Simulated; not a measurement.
# Hg³⁺ in [Xe] 4f14 5d9: an all-electron calculation

Wanted: eigenvalues, radial structure and energy terms of the mercury ion Hg3+.

The numbers are computed with a radial shooting solver on a logarithmic mesh, Libxc functionals (Dirac Kohn-Sham, HCTH/407, spin-unpolarised, spherical densities, point nucleus; open shells fill j = l - 1/2 first), except any that are marked as measured or tabulated.

**The experiment to reproduce.**

NIST reports: ionisation energy of Hg³⁺ 48.55 ± 0.15 eV.

The runs below try to reproduce these values; the comparison stands at the end.

## Step 1: What is computed

```
element       : mercury (Z = 80)
charge        : +3
electrons     : 77
configuration : [Xe] 4f14 5d9
```

In the logs a row gives level, spin channel, occupation and eigenvalue; Etot, Ekin, Encl (electron-nucleus), Eh (Hartree) and Exc are energies, all in hartree; err is the last residual, it the number of iterations.

## Step 2: Self-consistent calculation

Input:

```text
Z 80
configuration [Xe] 4f14 5d9 6s0 6p0 5f0 6d0
relativity Dirac
functional hcth_407
spin unpolarised
j_filling energy
nucleus point
c 137.035999084
```

Command:

```sh
python run_ks.py task.json out
```

This one command runs every case of the session in turn.

The log of the run:

```text
1s1/2   1   2.0000       -3052.52366700
2s1/2   1   2.0000        -542.03591717
2p1/2   1   2.0000        -520.17941662
2p3/2   1   4.0000        -448.59883227
3s1/2   1   2.0000        -129.67055895
3p1/2   1   2.0000        -119.82483982
3p3/2   1   4.0000        -103.95732039
3d3/2   1   4.0000         -87.66987011
3d5/2   1   6.0000         -84.26412908
4s1/2   1   2.0000         -29.53527673
4p1/2   1   2.0000         -25.31111520
4p3/2   1   4.0000         -21.47127812
4d3/2   1   4.0000         -14.56707391
4d5/2   1   6.0000         -13.84957130
4f5/2   1   6.0000          -4.94337682
4f7/2   1   8.0000          -4.78775449
5s1/2   1   2.0000          -5.62090556
5p1/2   1   2.0000          -4.22032787
5p3/2   1   4.0000          -3.53768578
5d3/2   1   4.0000          -1.62477426
5d5/2   1   5.0000          -1.54716782
6s1/2   1   0.0000          -1.25490687
6p1/2   1   0.0000          -0.94851040
6p3/2   1   0.0000          -0.86539382
5f5/2   1   0.0000          -0.36152370
5f7/2   1   0.0000          -0.36073306
6d3/2   1   0.0000          -0.50526612
6d5/2   1   0.0000          -0.49538404
Etot -19670.922104680583
Ekin 22700.396882705594
Encl -49537.30089366135
Eh 7550.204694306745
Exc -384.22278803157536
err 1.9418342859108405e-09
it 15
```

Residual by iteration: 2.2e+01, 1.0e+01, 1.1e+00, 1.2e+00, 5.2e-02, 3.3e-02, 1.8e-02, 3.0e-03, 6.5e-06, 5.0e-05, 6.3e-06, 1.1e-06, 3.6e-08, 1.9e-09, 1.9e-09.

## Step 3: Shells

From the orbitals of this run (lengths in bohr):

```
level  occupation  energy (eV)      <r>  outermost maximum (interpolated)  90 % within  nodes
1s1/2           2       -83063  0.01659                            0.0102       0.0304      0
2s1/2           2     -14749.5  0.06924                            0.0594        0.109      1
2p1/2           2     -14154.8  0.05692                            0.0436       0.0950      0
2p3/2           4     -12207.0  0.06559                            0.0511        0.106      0
3s1/2           2      -3528.5   0.1801                             0.167        0.265      2
3p1/2           2      -3260.6   0.1704                             0.156        0.257      1
3p3/2           4      -2828.8   0.1863                             0.171        0.279      1
3d3/2           4      -2385.6   0.1620                             0.133        0.252      0
3d5/2           6      -2292.9   0.1668                             0.137        0.258      0
4s1/2           2      -803.70   0.3988                             0.376        0.572      3
4p1/2           2      -688.75   0.4008                             0.374        0.582      2
4p3/2           4      -584.26   0.4349                             0.405        0.631      2
4d3/2           4      -396.39   0.4417                             0.397        0.659      1
4d5/2           6      -376.87   0.4528                             0.407        0.675      1
5s1/2           2      -152.95   0.8994                             0.827         1.28      4
4f5/2           6      -134.52   0.4773                             0.363        0.763      0
4f7/2           8      -130.28   0.4839                             0.368        0.774      0
5p1/2           2      -114.84   0.9662                             0.871         1.40      3
5p3/2           4      -96.265    1.059                             0.950         1.53      3
5d3/2           4      -44.212    1.351                              1.12         2.04      2
5d5/2           5      -42.101    1.395                              1.16         2.11      2
6s1/2           0      -34.148    2.232                              1.99         3.20      5
6p1/2           0      -25.810    2.587                              2.31         3.71      4
6p3/2           0      -23.549    2.798                              2.56         3.98      4
```

The radial density on a logarithmic grid:

```
r (bohr)  4πr²ρ (e/bohr)
0.000849           8.923
 0.00133           17.09
 0.00208           31.34
 0.00328           54.17
 0.00514           83.36
 0.00810           109.7
  0.0127           115.5
  0.0200           103.8
  0.0313           117.2
  0.0490           149.0
  0.0773           124.0
   0.121           133.1
   0.191           109.9
   0.299           82.93
   0.472           72.84
   0.738           27.30
    1.16           16.82
    1.82           4.285
    2.85          0.3506
```

Radial Coulomb (F) and exchange (G) integrals, eV:

```
integral        shells   value
      F0  5d5/2, 5d5/2  17.627
      F2  5d5/2, 5d5/2   9.217
      F4  5d5/2, 5d5/2   6.138
      F0  5d5/2, 5d3/2  17.905
      F2  5d5/2, 5d3/2   9.356
      F4  5d5/2, 5d3/2   6.230
      G0  5d5/2, 5d3/2  17.850
      G2  5d5/2, 5d3/2   9.343
      G4  5d5/2, 5d3/2   6.225
      F0  5d5/2, 5p3/2  19.778
```

X-ray form factor f at sin θ/λ (1/Å): 0.05: 76.32, 0.15: 71.51, 0.25: 64.22, 0.4: 53.48, 0.6: 42.83, 1: 29.15, 1.5: 19.34.

## Step 4: Results

```
                        quantity                   value
                    total energy     -19670.9221 hartree
exchange-correlation share of it                  1.95 %
                            −T/E                  1.1540
          highest occupied level       5d5/2, -42.101 eV
    most extended occupied level  5d5/2, <r> = 1.39 bohr
 radius at density 0.001 e/bohr³               3.24 bohr
    maxima of the radial density                       4
         ionisation energy, NIST          48.6 (exp.) eV
```

**Reading.** The radial density shows 4 maxima for 5 occupied principal shells; where shells overlap, one shows as a shoulder or not at all. −T/E is 1.154: with relativity the kinetic term as defined here no longer equals −E. Minus the highest eigenvalue, 42.101 eV, is 87 % of the tabulated ionisation energy (48.6 eV); the potential of a semilocal functional falls off too fast, so its top eigenvalue is too shallow. Spin polarisation and multiplet splitting are left out.

Timing: the run behind this took 0.27 s of wall time on one thread (processor not recorded).
